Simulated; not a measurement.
# GeH4O (singlet): B2PLYP, RKS PBE0, RPA-PBE over a scan of the distance Ge1–O2, cc-pVDZ, part 2 of 3

Gaussian basis; cc-pVDZ, all electrons in the functionals, frozen cores in the correlation of double hybrids and RPA. Earlier steps stand in the parts before.

## Step 10: B2PLYP, 3.939 Å

Input file in.yaml:

```yaml
crystal:
  periodic: [false, false, false]
  atoms:
    - {symbol: Ge, position_ang: [0.000000, -0.037638, 0.710432]}
    - {symbol: O, position_ang: [0.000000, 0.220829, -3.220079]}
    - {symbol: H, position_ang: [1.259685, -0.786105, 1.187855]}
    - {symbol: H, position_ang: [0.000000, 1.417721, 1.185306]}
    - {symbol: H, position_ang: [-1.259685, -0.786106, 1.187855]}
    - {symbol: H, position_ang: [0.000000, -0.638286, -3.646786]}
basis:
  gaussian: {orbitals: cc-pVDZ}
magnetization: {spin_polarized: true, initial_magnetization: 0}
hamiltonian: {xc: {name: B2PLYP}}
correlation: {electrons: outside_noble_gas}
```

Started as:

```
dft run in.yaml --threads 1 --pin off --events-out ev --progress --plain --max-ram 2393MiB
```

What it wrote, cut to the lines that bear on the results:

```text
Functional definition: B2PLYP
  name "B2PLYP"
  cite "Grimme, J. Chem. Phys. 124, 034108 (2006) doi:10.1063/1.2148954"
  cite "Becke, Phys. Rev. A 38, 3098 (1988) doi:10.1103/PhysRevA.38.3098"
  cite "Lee, Yang & Parr, Phys. Rev. B 37, 785 (1988) doi:10.1103/PhysRevB.37.785"
[...]
632 factors; integrals over basis functions are off by at most 1.0e-3 eV
[...]
mean field -58610.02315924 eV, -2153.8786238017 hartree, gradient 2.3e-6 eV, S^2 0.988910; 4 other end points of the search recorded, 0 dependent functions left out
15 core orbitals not correlated: weight in the atoms' cores, before any rotation towards them, 0.999 or more for the frozen orbitals, at most 0.001 for the correlated occupied ones
reference -58610.02331272 eV, -2153.8786294416 hartree; 7, 7 occupied and 39, 39 virtual orbitals, 632 factors
second order -7.91312210 eV of doubles, -0.00000000 eV of singles
Total energy: -58612.15985568 eV, -2153.9571459475 hartree
```

It took 12 s on 1 thread of Arm Neoverse V1, shared host.

From the report: ⟨S²⟩ of the determinant 0.989 (pure singlet: 0.00). The determinant is far from a pure spin state, so its energy mixes those of several spin states (harmless only where they are near-degenerate, as at dissociation).

From 1.783 Å: +407.1 kJ/mol.

## Step 11: B2PLYP, 4.897 Å

Input file in.yaml:

```yaml
crystal:
  periodic: [false, false, false]
  atoms:
    - {symbol: Ge, position_ang: [0.000000, -0.049175, 0.885869]}
    - {symbol: O, position_ang: [0.000000, 0.272154, -4.000578]}
    - {symbol: H, position_ang: [1.259685, -0.797642, 1.363291]}
    - {symbol: H, position_ang: [0.000000, 1.406184, 1.360743]}
    - {symbol: H, position_ang: [-1.259685, -0.797642, 1.363291]}
    - {symbol: H, position_ang: [0.000000, -0.586961, -4.427285]}
basis:
  gaussian: {orbitals: cc-pVDZ}
magnetization: {spin_polarized: true, initial_magnetization: 0}
hamiltonian: {xc: {name: B2PLYP}}
correlation: {electrons: outside_noble_gas}
```

Launched as before.

What it wrote, cut to the lines that bear on the results:

```text
Functional definition: B2PLYP
  name "B2PLYP"
  cite "Grimme, J. Chem. Phys. 124, 034108 (2006) doi:10.1063/1.2148954"
  cite "Becke, Phys. Rev. A 38, 3098 (1988) doi:10.1103/PhysRevA.38.3098"
  cite "Lee, Yang & Parr, Phys. Rev. B 37, 785 (1988) doi:10.1103/PhysRevB.37.785"
[...]
630 factors; integrals over basis functions are off by at most 1.0e-3 eV
[...]
mean field -58609.98414024 eV, -2153.8771898797 hartree, gradient 1.7e-10 eV, S^2 1.003516; 4 other end points of the search recorded, 0 dependent functions left out
15 core orbitals not correlated: weight in the atoms' cores, before any rotation towards them, 0.999 or more for the frozen orbitals, at most 0.001 for the correlated occupied ones
reference -58609.98430220 eV, -2153.8771958317 hartree; 7, 7 occupied and 39, 39 virtual orbitals, 630 factors
second order -7.86930082 eV of doubles, -0.00000000 eV of singles
Total energy: -58612.10901342 eV, -2153.9552775288 hartree
```

It took 18 s on 1 thread of Arm Neoverse V1, shared host.

From the report: ⟨S²⟩ of the determinant 1.004 (pure singlet: 0.00). The determinant is far from a pure spin state, so its energy mixes those of several spin states (harmless only where they are near-degenerate, as at dissociation).

From 1.783 Å: +412.0 kJ/mol.

## Step 12: B2PLYP, 6.100 Å

Input file in.yaml:

```yaml
crystal:
  periodic: [false, false, false]
  atoms:
    - {symbol: Ge, position_ang: [0.000000, -0.063662, 1.106172]}
    - {symbol: O, position_ang: [0.000000, 0.336604, -4.980682]}
    - {symbol: H, position_ang: [1.259685, -0.812129, 1.583594]}
    - {symbol: H, position_ang: [0.000000, 1.391697, 1.581046]}
    - {symbol: H, position_ang: [-1.259685, -0.812129, 1.583594]}
    - {symbol: H, position_ang: [0.000000, -0.522511, -5.407389]}
basis:
  gaussian: {orbitals: cc-pVDZ}
magnetization: {spin_polarized: true, initial_magnetization: 0}
hamiltonian: {xc: {name: B2PLYP}}
correlation: {electrons: outside_noble_gas}
```

The command is unchanged.

What it wrote, cut to the lines that bear on the results:

```text
Functional definition: B2PLYP
  name "B2PLYP"
  cite "Grimme, J. Chem. Phys. 124, 034108 (2006) doi:10.1063/1.2148954"
  cite "Becke, Phys. Rev. A 38, 3098 (1988) doi:10.1103/PhysRevA.38.3098"
  cite "Lee, Yang & Parr, Phys. Rev. B 37, 785 (1988) doi:10.1103/PhysRevB.37.785"
[...]
630 factors; integrals over basis functions are off by at most 1.0e-3 eV
[...]
mean field -58609.98038924 eV, -2153.8770520332 hartree, gradient 2.9e-10 eV, S^2 1.004375; 4 other end points of the search recorded, 0 dependent functions left out
15 core orbitals not correlated: weight in the atoms' cores, before any rotation towards them, 0.999 or more for the frozen orbitals, at most 0.001 for the correlated occupied ones
reference -58609.98056603 eV, -2153.8770585300 hartree; 7, 7 occupied and 39, 39 virtual orbitals, 630 factors
second order -7.86552681 eV of doubles, -0.00000000 eV of singles
Total energy: -58612.10425827 eV, -2153.9551027802 hartree
```

Wall time 20 s (1 thread of Arm Neoverse V1, shared host).

From the report: ⟨S²⟩ of the determinant 1.004 (pure singlet: 0.00). The determinant is far from a pure spin state, so its energy mixes those of several spin states (harmless only where they are near-degenerate, as at dissociation).

From 1.783 Å: +412.5 kJ/mol.

## Step 13: RKS PBE0, 2.411 Å

Input file in.yaml:

```yaml
crystal:
  periodic: [false, false, false]
  atoms:
    - {symbol: Ge, position_ang: [0.000000, -0.019238, 0.430612]}
    - {symbol: O, position_ang: [0.000000, 0.138966, -1.975192]}
    - {symbol: H, position_ang: [1.259685, -0.767705, 0.908035]}
    - {symbol: H, position_ang: [0.000000, 1.436121, 0.905486]}
    - {symbol: H, position_ang: [-1.259685, -0.767705, 0.908035]}
    - {symbol: H, position_ang: [0.000000, -0.720149, -2.401899]}
basis:
  gaussian: {orbitals: cc-pVDZ}
hamiltonian: {xc: {name: PBE0}}
```

The command is unchanged.

What it wrote, cut to the lines that bear on the results:

```text
Functional definition: PBE0
  name "PBE0"
  cite "Adamo & Barone, J. Chem. Phys. 110, 6158 (1999) doi:10.1063/1.478522"
  cite "Perdew, Burke & Ernzerhof, Phys. Rev. Lett. 77, 3865 (1996) doi:10.1103/PhysRevLett.77.3865"
  parent pbe
[...]
627 factors; integrals over basis functions are off by at most 1.5e-3 eV
[...]
mean field -58618.29290159 eV, -2154.1825312276 hartree, gradient 3.2e-5 eV, S^2 0.000000; 0 other end points of the search recorded, 0 dependent functions left out
reference -58618.29292507 eV, -2154.1825320905 hartree; 22, 22 occupied and 39, 39 virtual orbitals, 627 factors
Total energy: -58618.29292507 eV, -2154.1825320905 hartree
```

Wall time 1.7 s (1 thread of Arm Neoverse V1, shared host).

## Step 14: RKS PBE0, 2.823 Å

Input file in.yaml:

```yaml
crystal:
  periodic: [false, false, false]
  atoms:
    - {symbol: Ge, position_ang: [0.000000, -0.024199, 0.506061]}
    - {symbol: O, position_ang: [0.000000, 0.161039, -2.310855]}
    - {symbol: H, position_ang: [1.259685, -0.772666, 0.983484]}
    - {symbol: H, position_ang: [0.000000, 1.431160, 0.980935]}
    - {symbol: H, position_ang: [-1.259685, -0.772666, 0.983484]}
    - {symbol: H, position_ang: [0.000000, -0.698076, -2.737562]}
basis:
  gaussian: {orbitals: cc-pVDZ}
hamiltonian: {xc: {name: PBE0}}
```

The command is unchanged.

What it wrote, cut to the lines that bear on the results:

```text
Functional definition: PBE0
  name "PBE0"
  cite "Adamo & Barone, J. Chem. Phys. 110, 6158 (1999) doi:10.1063/1.478522"
  cite "Perdew, Burke & Ernzerhof, Phys. Rev. Lett. 77, 3865 (1996) doi:10.1103/PhysRevLett.77.3865"
  parent pbe
[...]
628 factors; integrals over basis functions are off by at most 1.2e-3 eV
[...]
mean field -58616.84594808 eV, -2154.1293566666 hartree, gradient 5.4e-6 eV, S^2 0.000000; 0 other end points of the search recorded, 0 dependent functions left out
reference -58616.84597153 eV, -2154.1293575285 hartree; 22, 22 occupied and 39, 39 virtual orbitals, 628 factors
Total energy: -58616.84597153 eV, -2154.1293575285 hartree
```

It took 1.5 s on 1 thread of Arm Neoverse V1, shared host.

## Step 15: RKS PBE0, 3.232 Å

Input file in.yaml:

```yaml
crystal:
  periodic: [false, false, false]
  atoms:
    - {symbol: Ge, position_ang: [0.000000, -0.029124, 0.580961]}
    - {symbol: O, position_ang: [0.000000, 0.182951, -2.644074]}
    - {symbol: H, position_ang: [1.259685, -0.777591, 1.058383]}
    - {symbol: H, position_ang: [0.000000, 1.426235, 1.055835]}
    - {symbol: H, position_ang: [-1.259685, -0.777592, 1.058383]}
    - {symbol: H, position_ang: [0.000000, -0.676164, -3.070781]}
basis:
  gaussian: {orbitals: cc-pVDZ}
hamiltonian: {xc: {name: PBE0}}
```

Same command.

What it wrote, cut to the lines that bear on the results:

```text
Functional definition: PBE0
  name "PBE0"
  cite "Adamo & Barone, J. Chem. Phys. 110, 6158 (1999) doi:10.1063/1.478522"
  cite "Perdew, Burke & Ernzerhof, Phys. Rev. Lett. 77, 3865 (1996) doi:10.1103/PhysRevLett.77.3865"
  parent pbe
[...]
631 factors; integrals over basis functions are off by at most 9.9e-4 eV
[...]
mean field -58615.81059688 eV, -2154.0913082120 hartree, gradient 1.5e-5 eV, S^2 0.000000; 0 other end points of the search recorded, 0 dependent functions left out
reference -58615.81062133 eV, -2154.0913091103 hartree; 22, 22 occupied and 39, 39 virtual orbitals, 631 factors
Total energy: -58615.81062133 eV, -2154.0913091103 hartree
```

Wall time 1.6 s (1 thread of Arm Neoverse V1, shared host).

## Step 16: RKS PBE0, 3.939 Å

Input file in.yaml:

```yaml
crystal:
  periodic: [false, false, false]
  atoms:
    - {symbol: Ge, position_ang: [0.000000, -0.037638, 0.710432]}
    - {symbol: O, position_ang: [0.000000, 0.220829, -3.220079]}
    - {symbol: H, position_ang: [1.259685, -0.786105, 1.187855]}
    - {symbol: H, position_ang: [0.000000, 1.417721, 1.185306]}
    - {symbol: H, position_ang: [-1.259685, -0.786106, 1.187855]}
    - {symbol: H, position_ang: [0.000000, -0.638286, -3.646786]}
basis:
  gaussian: {orbitals: cc-pVDZ}
hamiltonian: {xc: {name: PBE0}}
```

The command is unchanged.

What it wrote, cut to the lines that bear on the results:

```text
Functional definition: PBE0
  name "PBE0"
  cite "Adamo & Barone, J. Chem. Phys. 110, 6158 (1999) doi:10.1063/1.478522"
  cite "Perdew, Burke & Ernzerhof, Phys. Rev. Lett. 77, 3865 (1996) doi:10.1103/PhysRevLett.77.3865"
  parent pbe
[...]
632 factors; integrals over basis functions are off by at most 1.0e-3 eV
[...]
mean field -58614.73135657 eV, -2154.0516468620 hartree, gradient 1.7e-5 eV, S^2 0.000000; 1 other end points of the search recorded, 0 dependent functions left out
reference -58614.73138176 eV, -2154.0516477876 hartree; 22, 22 occupied and 39, 39 virtual orbitals, 632 factors
Total energy: -58614.73138176 eV, -2154.0516477876 hartree
```

Run time: 2 s. Hardware: 1 thread of Arm Neoverse V1, shared host.

## Step 17: RKS PBE0, 4.897 Å

Input file in.yaml:

```yaml
crystal:
  periodic: [false, false, false]
  atoms:
    - {symbol: Ge, position_ang: [0.000000, -0.049175, 0.885869]}
    - {symbol: O, position_ang: [0.000000, 0.272154, -4.000578]}
    - {symbol: H, position_ang: [1.259685, -0.797642, 1.363291]}
    - {symbol: H, position_ang: [0.000000, 1.406184, 1.360743]}
    - {symbol: H, position_ang: [-1.259685, -0.797642, 1.363291]}
    - {symbol: H, position_ang: [0.000000, -0.586961, -4.427285]}
basis:
  gaussian: {orbitals: cc-pVDZ}
hamiltonian: {xc: {name: PBE0}}
```

Launched as before.

What it wrote, cut to the lines that bear on the results:

```text
Functional definition: PBE0
  name "PBE0"
  cite "Adamo & Barone, J. Chem. Phys. 110, 6158 (1999) doi:10.1063/1.478522"
  cite "Perdew, Burke & Ernzerhof, Phys. Rev. Lett. 77, 3865 (1996) doi:10.1103/PhysRevLett.77.3865"
  parent pbe
[...]
630 factors; integrals over basis functions are off by at most 1.0e-3 eV
[...]
mean field -58614.09381747 eV, -2154.0282177323 hartree, gradient 6.7e-6 eV, S^2 0.000000; 1 other end points of the search recorded, 0 dependent functions left out
reference -58614.09384378 eV, -2154.0282186991 hartree; 22, 22 occupied and 39, 39 virtual orbitals, 630 factors
Total energy: -58614.09384378 eV, -2154.0282186991 hartree
```

Run time: 2.4 s. Hardware: 1 thread of Arm Neoverse V1, shared host.

## Step 18: RKS PBE0, 6.100 Å

Input file in.yaml:

```yaml
crystal:
  periodic: [false, false, false]
  atoms:
    - {symbol: Ge, position_ang: [0.000000, -0.063662, 1.106172]}
    - {symbol: O, position_ang: [0.000000, 0.336604, -4.980682]}
    - {symbol: H, position_ang: [1.259685, -0.812129, 1.583594]}
    - {symbol: H, position_ang: [0.000000, 1.391697, 1.581046]}
    - {symbol: H, position_ang: [-1.259685, -0.812129, 1.583594]}
    - {symbol: H, position_ang: [0.000000, -0.522511, -5.407389]}
basis:
  gaussian: {orbitals: cc-pVDZ}
hamiltonian: {xc: {name: PBE0}}
```

Launched as before.

What it wrote, cut to the lines that bear on the results:

```text
Functional definition: PBE0
  name "PBE0"
  cite "Adamo & Barone, J. Chem. Phys. 110, 6158 (1999) doi:10.1063/1.478522"
  cite "Perdew, Burke & Ernzerhof, Phys. Rev. Lett. 77, 3865 (1996) doi:10.1103/PhysRevLett.77.3865"
  parent pbe
[...]
630 factors; integrals over basis functions are off by at most 1.0e-3 eV
[...]
mean field -58613.82499189 eV, -2154.0183385746 hartree, gradient 5.7e-6 eV, S^2 0.000000; 1 other end points of the search recorded, 0 dependent functions left out
reference -58613.82502065 eV, -2154.0183396315 hartree; 22, 22 occupied and 39, 39 virtual orbitals, 630 factors
Total energy: -58613.82502065 eV, -2154.0183396315 hartree
```

Run time: 2.9 s. Hardware: 1 thread of Arm Neoverse V1, shared host.

## Step 19: RPA-PBE, 1.402 Å

Input file in.yaml:

```yaml
crystal:
  periodic: [false, false, false]
  atoms:
    - {symbol: Ge, position_ang: [0.000000, -0.007087, 0.245836]}
    - {symbol: O, position_ang: [0.000000, 0.084909, -1.153142]}
    - {symbol: H, position_ang: [1.259685, -0.755554, 0.723259]}
    - {symbol: H, position_ang: [0.000000, 1.448272, 0.720710]}
    - {symbol: H, position_ang: [-1.259685, -0.755554, 0.723259]}
    - {symbol: H, position_ang: [0.000000, -0.774206, -1.579849]}
basis:
  gaussian: {orbitals: cc-pVDZ}
hamiltonian: {xc: {name: PBE}}
correlation: {method: rpa, electrons: outside_noble_gas}
```

Launched as before.

What it wrote, cut to the lines that bear on the results:

```text
Functional definition: PBE
  name "PBE"
  cite "Perdew, Burke & Ernzerhof, Phys. Rev. Lett. 77, 3865 (1996) doi:10.1103/PhysRevLett.77.3865"
  parent pbe
[...]
631 factors; integrals over basis functions are off by at most 1.3e-3 eV
[...]
mean field -58614.21652093 eV, -2154.0327270014 hartree, gradient 1.2e-6 eV, S^2 0.000000; 0 other end points of the search recorded, 0 dependent functions left out
15 core orbitals not correlated: weight in the atoms' cores, before any rotation towards them, 0.810 or more for the frozen orbitals, at most 0.177 for the correlated occupied ones
reference -58568.42620285 eV, -2152.3499638497 hartree; 7, 7 occupied and 39, 39 virtual orbitals, 631 factors
Total energy: -58581.63301616 eV, -2152.8353052867 hartree
```

Wall time 2.2 s (1 thread of Arm Neoverse V1, shared host).

## Step 20: RPA-PBE, 1.601 Å

Input file in.yaml:

```yaml
crystal:
  periodic: [false, false, false]
  atoms:
    - {symbol: Ge, position_ang: [0.000000, -0.009483, 0.282279]}
    - {symbol: O, position_ang: [0.000000, 0.095570, -1.315271]}
    - {symbol: H, position_ang: [1.259685, -0.757950, 0.759701]}
    - {symbol: H, position_ang: [0.000000, 1.445876, 0.757153]}
    - {symbol: H, position_ang: [-1.259685, -0.757950, 0.759701]}
    - {symbol: H, position_ang: [0.000000, -0.763545, -1.741978]}
basis:
  gaussian: {orbitals: cc-pVDZ}
hamiltonian: {xc: {name: PBE}}
correlation: {method: rpa, electrons: outside_noble_gas}
```

Same command.

What it wrote, cut to the lines that bear on the results:

```text
Functional definition: PBE
  name "PBE"
  cite "Perdew, Burke & Ernzerhof, Phys. Rev. Lett. 77, 3865 (1996) doi:10.1103/PhysRevLett.77.3865"
  parent pbe
[...]
629 factors; integrals over basis functions are off by at most 1.4e-3 eV
[...]
mean field -58617.81289262 eV, -2154.1648912230 hartree, gradient 1.4e-6 eV, S^2 0.000000; 0 other end points of the search recorded, 0 dependent functions left out
15 core orbitals not correlated: weight in the atoms' cores, before any rotation towards them, 0.938 or more for the frozen orbitals, at most 0.057 for the correlated occupied ones
reference -58571.93854515 eV, -2152.4790400482 hartree; 7, 7 occupied and 39, 39 virtual orbitals, 629 factors
Total energy: -58585.34608273 eV, -2152.9717579667 hartree
```

Run time: 2 s. Hardware: 1 thread of Arm Neoverse V1, shared host.

(Part 2 of 3 ends here.)
